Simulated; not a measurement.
**C2H6FInO: one molecule under many settings**

Aim: run C2H6FInO under a spread of inputs, and see what each costs and gives.

Program: an electronic-structure code, Gaussian basis. Level of theory: the settings change from run to run. These are calculated values, not measurements.

## Step 1: The molecule

The geometry comes from an earlier relaxation with PBE0-D4 in a triple-zeta def2 set; it is a stationary point, not always the lowest conformer. In takes a core potential in def2 sets; no spin-orbit term is included.

SMILES `C[CH2][In]([OH])[F]`, 11 atoms, charge 0, spin multiplicity 1.

Atoms are counted from 1 here; the program's logs count them from 0.

Bond lengths: C1–C2 1.521 Å, C1–H6 1.092 Å, C1–H7 1.094 Å, C1–H8 1.092 Å, C2–In3 2.144 Å, C2–H9 1.092 Å, C2–H10 1.092 Å, In3–O4 1.977 Å, In3–F5 1.955 Å, O4–H11 0.960 Å. Angles: C2–C1–H6 112.1°, C2–C1–H7 110.7°, C2–C1–H8 112.1°, H6–C1–H7 107.1°, H6–C1–H8 107.4°, H7–C1–H8 107.1°, C1–C2–In3 115.3°, C1–C2–H9 111.8°, C1–C2–H10 111.8°, In3–C2–H9 105.4°, In3–C2–H10 105.4°, H9–C2–H10 106.5°, C2–In3–O4 134.9°, C2–In3–F5 119.1°, O4–In3–F5 106.0°, In3–O4–H11 113.5°.

## Step 2: MP2/def2-TZVPP

Set apart from the defaults: multiplicity 3, atoms shaken by 0.03 Å, correlated electrons set to outside_noble_gas.

Contents of in.yaml:

```yaml
crystal:
  periodic: [false, false, false]
  atoms:
    - {symbol: C, position_ang: [0.829465, 1.149357, 0.554729]}
    - {symbol: C, position_ang: [-0.564889, 0.781839, 0.292910]}
    - {symbol: In, position_ang: [-0.875812, -1.109879, -0.564418]}
    - {symbol: O, position_ang: [0.371046, -2.673379, -1.087923]}
    - {symbol: F, position_ang: [-2.633960, -1.762583, -0.994579]}
    - {symbol: H, position_ang: [1.556368, 1.160148, -0.346861]}
    - {symbol: H, position_ang: [0.934191, 2.173997, 1.025307]}
    - {symbol: H, position_ang: [1.350774, 0.459840, 1.277436]}
    - {symbol: H, position_ang: [-1.093606, 1.403699, -0.510230]}
    - {symbol: H, position_ang: [-1.144823, 0.756403, 1.210183]}
    - {symbol: H, position_ang: [1.358058, -2.485576, -0.947559]}
basis:
  gaussian: {orbitals: def2-TZVPP}
magnetization: {spin_polarized: true, initial_magnetization: 2}
hamiltonian: {xc: {name: HF}}
correlation: {method: mp2, electrons: outside_noble_gas}
output: {forces: true}
```

Run with:

```
> dft run in.yaml --threads 4 --pin off --events-out ev --progress --plain --max-ram 10444MiB
```

What it wrote (excerpt; [...] marks lines left out):

```text
Functional definition: HF
  name "HF"
  cite "Fock, Z. Phys. 61, 126 (1930) doi:10.1007/BF01340294"
  parent pbe
[...]
1729 factors; integrals over basis functions are off by at most 1.1e-3 eV
[...]
mean field -12046.96523679 eV, -442.7178067259 hartree, gradient 7.7e-6 eV, S^2 2.025225; 12 other end points of the search recorded, 0 dependent functions left out
13 core orbitals not correlated, not the lowest: weight in the atoms' cores, before any rotation towards them, 0.553 or more for the frozen orbitals, at most 0.475 for the correlated occupied ones
reference -12046.96523679 eV, -442.7178067259 hartree; 16, 14 occupied and 229, 231 virtual orbitals, 1729 factors
second order -23.85257893 eV of doubles, -0.00000000 eV of singles
[...]
Total energy: -12070.81781573 eV, -443.5943728339 hartree
Atom 0 at     0.829465     1.149357     0.554729 Å, force     3.529985     1.160932     0.313156 eV/Å
Atom 1 at    -0.564889     0.781839     0.292910 Å, force    -1.846884     1.207071    -0.936459 eV/Å
Atom 2 at    -0.875812    -1.109879    -0.564418 Å, force    -0.554117     1.489033     0.419245 eV/Å
Atom 3 at     0.371046    -2.673379    -1.087923 Å, force     2.229783    -3.044331    -0.967524 eV/Å
Atom 4 at    -2.633960    -1.762583    -0.994579 Å, force    -1.225743    -0.374747    -0.237296 eV/Å
Atom 5 at     1.556368     1.160148    -0.346861 Å, force    -1.445203    -0.071011     1.153666 eV/Å
Atom 6 at     0.934191     2.173997     1.025307 Å, force    -0.144535    -1.009795    -0.560619 eV/Å
Atom 7 at     1.350774     0.459840     1.277436 Å, force    -0.671343     0.499008    -0.609421 eV/Å
Atom 8 at    -1.093606     1.403699    -0.510230 Å, force     0.680350    -0.323946     1.387323 eV/Å
Atom 9 at    -1.144823     0.756403     1.210183 Å, force    -0.321938     0.412346     0.068033 eV/Å
Atom 10 at     1.358058    -2.485576    -0.947559 Å, force    -0.230354     0.055440    -0.030103 eV/Å
Dipole moment:     0.601426     0.066977     0.157983 e Å
```

Run time: 81 s. Hardware: 4 threads of Arm Neoverse V2, shared host; peak memory 1.2 GiB.

Largest force 3.896 eV/Å, dipole 3.00 D, ⟨S²⟩ 2.025.

## Step 3: HSE06/x2c-TZVPPall

Set apart from the defaults: D3(BJ) dispersion, relativity set to scalar, the search for lower states set to off.

Contents of in.yaml:

```yaml
crystal:
  periodic: [false, false, false]
  atoms:
    - {symbol: C, position_ang: [0.872901, 1.163962, 0.579164]}
    - {symbol: C, position_ang: [-0.567459, 0.770135, 0.291857]}
    - {symbol: In, position_ang: [-0.830345, -1.173198, -0.574829]}
    - {symbol: O, position_ang: [0.383559, -2.640644, -1.105975]}
    - {symbol: F, position_ang: [-2.636477, -1.787746, -0.999816]}
    - {symbol: H, position_ang: [1.483185, 1.181205, -0.326659]}
    - {symbol: H, position_ang: [0.919695, 2.165316, 1.018308]}
    - {symbol: H, position_ang: [1.353375, 0.481133, 1.283552]}
    - {symbol: H, position_ang: [-1.047011, 1.464091, -0.402271]}
    - {symbol: H, position_ang: [-1.175857, 0.767635, 1.199184]}
    - {symbol: H, position_ang: [1.309834, -2.448889, -0.941916]}
basis:
  gaussian: {orbitals: x2c-TZVPPall}
hamiltonian: {xc: {name: HSE06}, dispersion: d3bj, pseudopotentials: {relativity: scalar}}
scf: {lower_state_search: off}
output: {forces: true}
```

The command is unchanged.

What it wrote (excerpt; [...] marks lines left out):

```text
Functional definition: HSE06
  name "HSE06"
  cite "Heyd, Scuseria & Ernzerhof, J. Chem. Phys. 118, 8207 (2003) doi:10.1063/1.1564060"
  cite "Krukau, Vydrov, Izmaylov & Scuseria, J. Chem. Phys. 125, 224106 (2006) doi:10.1063/1.2404663"
  cite "Heyd & Scuseria, J. Chem. Phys. 120, 7274 (2004) doi:10.1063/1.1668634"
  cite "Ernzerhof & Perdew, J. Chem. Phys. 109, 3313 (1998) doi:10.1063/1.476928"
  cite "Perdew, Burke & Ernzerhof, Phys. Rev. Lett. 77, 3865 (1996) doi:10.1103/PhysRevLett.77.3865"
  parent pbe
[...]
  # The whole range is PBE's own exchange, as in plane waves. The composition of these papers is wPBEh.
[...]
1703 factors; their error is unknown
119 factors; integrals over basis functions are off by at most 3.6e-7 eV
[...]
Atom 2 at    -0.830345    -1.173198    -0.574829 Å, force     0.010055     0.028225     0.013283 eV/Å
Atom 3 at     0.383559    -2.640644    -1.105975 Å, force     0.123918    -0.019528     0.002248 eV/Å
Atom 4 at    -2.636477    -1.787746    -0.999816 Å, force    -0.040846    -0.017465    -0.011035 eV/Å
Atom 5 at     1.483185     1.181205    -0.326659 Å, force    -0.013108    -0.002325     0.021469 eV/Å
Atom 6 at     0.919695     2.165316     1.018308 Å, force     0.001916    -0.019394    -0.008308 eV/Å
Atom 7 at     1.353375     0.481133     1.283552 Å, force    -0.009984     0.014717    -0.018096 eV/Å
Atom 8 at    -1.047011     1.464091    -0.402271 Å, force     0.009283    -0.015095     0.018902 eV/Å
Atom 9 at    -1.175857     0.767635     1.199184 Å, force     0.012456     0.002555    -0.022689 eV/Å
Atom 10 at     1.309834    -2.448889    -0.941916 Å, force    -0.094026    -0.021299    -0.017400 eV/Å
Dipole moment:     0.664282     0.766312     0.390780 e Å
Checks for a lower state left out: stability, starts, cluster_reference, orbital_swaps, neighbouring_geometries, increment
```

Run time: 6.5 s. Hardware: 4 threads of Arm Neoverse V2, shared host; peak memory 0.94 GiB.

Largest force 0.125 eV/Å, dipole 5.22 D.

## Step 4: PBEsol/def2-TZVP

Options: coordinates scaled by 1.05, high accuracy.

Contents of in.yaml:

```yaml
crystal:
  periodic: [false, false, false]
  atoms:
    - {symbol: C, position_ang: [0.916547, 1.222160, 0.608122]}
    - {symbol: C, position_ang: [-0.595832, 0.808642, 0.306450]}
    - {symbol: In, position_ang: [-0.871863, -1.231858, -0.603571]}
    - {symbol: O, position_ang: [0.402737, -2.772676, -1.161274]}
    - {symbol: F, position_ang: [-2.768301, -1.877133, -1.049806]}
    - {symbol: H, position_ang: [1.557344, 1.240266, -0.342992]}
    - {symbol: H, position_ang: [0.965679, 2.273581, 1.069223]}
    - {symbol: H, position_ang: [1.421043, 0.505190, 1.347730]}
    - {symbol: H, position_ang: [-1.099361, 1.537295, -0.422384]}
    - {symbol: H, position_ang: [-1.234650, 0.806016, 1.259143]}
    - {symbol: H, position_ang: [1.375326, -2.571334, -0.989011]}
basis:
  gaussian: {orbitals: def2-TZVP}
hamiltonian: {xc: {name: PBEsol}}
accuracy: high
output: {forces: true}
```

Launched as before.

What it wrote (excerpt; [...] marks lines left out):

```text
Functional definition: PBEsol
  name "PBEsol"
  cite "Perdew et al., Phys. Rev. Lett. 100, 136406 (2008) doi:10.1103/PhysRevLett.100.136406"
  cite "Perdew, Burke & Ernzerhof, Phys. Rev. Lett. 77, 3865 (1996) doi:10.1103/PhysRevLett.77.3865"
  parent pbesol
[...]
3979 factors; integrals over basis functions are off by at most 3.1e-8 eV
[...]
mean field -12075.35125487 eV, -443.7609736492 hartree, gradient 2.9e-8 eV, S^2 0.000000; 0 other end points of the search recorded, 0 dependent functions left out
[...]
reference -12075.35126164 eV, -443.7609738981 hartree; 28, 28 occupied and 182, 182 virtual orbitals, 3979 factors
Total energy: -12075.35126164 eV, -443.7609738981 hartree
Atom 0 at     0.916547     1.222160     0.608122 Å, force    -0.243646    -0.192574    -0.103145 eV/Å
Atom 1 at    -0.595832     0.808642     0.306450 Å, force     0.286072     0.608728     0.287463 eV/Å
Atom 2 at    -0.871863    -1.231858    -0.603571 Å, force    -0.193040    -0.482456    -0.226886 eV/Å
Atom 3 at     0.402737    -2.772676    -1.161274 Å, force     0.503546     1.046019     0.497974 eV/Å
Atom 4 at    -2.768301    -1.877133    -1.049806 Å, force     1.323536     0.460087     0.315794 eV/Å
Atom 5 at     1.557344     1.240266    -0.342992 Å, force    -0.771519    -0.032143     1.034087 eV/Å
Atom 6 at     0.965679     2.273581     1.069223 Å, force    -0.154711    -1.155303    -0.514788 eV/Å
Atom 7 at     1.421043     0.505190     1.347730 Å, force    -0.621794     0.775326    -0.823404 eV/Å
Atom 8 at    -1.099361     1.537295    -0.422384 Å, force     0.592224    -0.863004     0.738629 eV/Å
Atom 9 at    -1.234650     0.806016     1.259143 Å, force     0.735610    -0.087553    -1.045256 eV/Å
Atom 10 at     1.375326    -2.571334    -0.989011 Å, force    -1.456277    -0.077126    -0.160468 eV/Å
Dipole moment:     0.716903     0.832680     0.424067 e Å
```

Run time: 12 s. Hardware: 4 threads of Arm Neoverse V2, shared host; peak memory 1.1 GiB.

Largest force 1.467 eV/Å, dipole 5.66 D.

## Step 5: RPBE/def2-SVP

This run has density fitting with def2-universal-jkfit, D4 dispersion.

Contents of in.yaml:

```yaml
crystal:
  periodic: [false, false, false]
  atoms:
    - {symbol: C, position_ang: [0.872901, 1.163962, 0.579164]}
    - {symbol: C, position_ang: [-0.567459, 0.770135, 0.291857]}
    - {symbol: In, position_ang: [-0.830345, -1.173198, -0.574829]}
    - {symbol: O, position_ang: [0.383559, -2.640644, -1.105975]}
    - {symbol: F, position_ang: [-2.636477, -1.787746, -0.999816]}
    - {symbol: H, position_ang: [1.483185, 1.181205, -0.326659]}
    - {symbol: H, position_ang: [0.919695, 2.165316, 1.018308]}
    - {symbol: H, position_ang: [1.353375, 0.481133, 1.283552]}
    - {symbol: H, position_ang: [-1.047011, 1.464091, -0.402271]}
    - {symbol: H, position_ang: [-1.175857, 0.767635, 1.199184]}
    - {symbol: H, position_ang: [1.309834, -2.448889, -0.941916]}
basis:
  gaussian: {orbitals: def2-SVP, fitting: {mean_field: def2-universal-jkfit}}
hamiltonian: {xc: {name: RPBE}, dispersion: d4}
```

The command is unchanged.

What it wrote:

```text
Functional definition: RPBE
  name "RPBE"
  cite "Hammer, Hansen & Nørskov, Phys. Rev. B 59, 7413 (1999) doi:10.1103/PhysRevB.59.7413"
  cite "Perdew, Burke & Ernzerhof, Phys. Rev. Lett. 77, 3865 (1996) doi:10.1103/PhysRevLett.77.3865"
  parameter kappa = 0.804
  parameter beta = 0.06672455060314922
  exchange = rpbe_x(kappa = kappa, mu = beta*pi^2/3)
  correlation = pbe_c(beta = beta)
630 factors; integrals over basis functions are off by at most 2.4e-1 eV
mean field evaluation 1: about -12088.1400 eV, gradient 9.2e1 eV
mean field evaluation 2: about -11991.4009 eV, gradient 2.0e2 eV
mean field evaluation 4: about -12106.0477 eV, gradient 1.3e1 eV
mean field evaluation 8: about -12106.4718 eV, gradient 4.4e-1 eV
mean field evaluation 16: about -12106.4751 eV, gradient 2.7e-5 eV
mean field -12106.47505623 eV, -444.9047522528 hartree, gradient 2.7e-5 eV, S^2 0.000000; 0 other end points of the search recorded, 0 dependent functions left out
reference -12106.47510803 eV, -444.9047541566 hartree; 28, 28 occupied and 84, 84 virtual orbitals, 630 factors
Total energy: -12107.13179180 eV, -444.9288868398 hartree
```

Run time: 0.8 s. Hardware: 4 threads of Arm Neoverse V2, shared host.

## Step 6: B3LYP/def2-SVP

Set apart from the defaults: D4 dispersion, relativity set to scalar, high accuracy.

in.yaml: that of step 5 with these lines changed.

```diff
@@ -15,3 +15,4 @@
 basis:
-  gaussian: {orbitals: def2-SVP, fitting: {mean_field: def2-universal-jkfit}}
-hamiltonian: {xc: {name: RPBE}, dispersion: d4}
+  gaussian: {orbitals: def2-SVP}
+hamiltonian: {xc: {name: B3LYP}, dispersion: d4, pseudopotentials: {relativity: scalar}}
+accuracy: high
```

Same command.

What it wrote (excerpt; [...] marks lines left out):

```text
Functional definition: B3LYP
  name "B3LYP"
  cite "Stephens, Devlin, Chabalowski & Frisch, J. Phys. Chem. 98, 11623 (1994) doi:10.1021/j100096a001"
  cite "Becke, Phys. Rev. A 38, 3098 (1988) doi:10.1103/PhysRevA.38.3098"
  cite "Lee, Yang & Parr, Phys. Rev. B 37, 785 (1988) doi:10.1103/PhysRevB.37.785"
  cite "Vosko, Wilk & Nusair, Can. J. Phys. 58, 1200 (1980) doi:10.1139/p80-159"
[...]
2729 factors; integrals over basis functions are off by at most 9.3e-9 eV
[...]
mean field -12111.20833682 eV, -445.0786971061 hartree, gradient 2.4e-8 eV, S^2 0.000000; 0 other end points of the search recorded, 0 dependent functions left out
reference -12111.20838462 eV, -445.0786988628 hartree; 28, 28 occupied and 84, 84 virtual orbitals, 2729 factors
Total energy: -12111.51231102 eV, -445.0898679520 hartree
Relativity: scalar
```

It took 3.8 s on 4 threads of Arm Neoverse V2, shared host; peak memory 0.51 GiB.

[end of part 1 of 2]
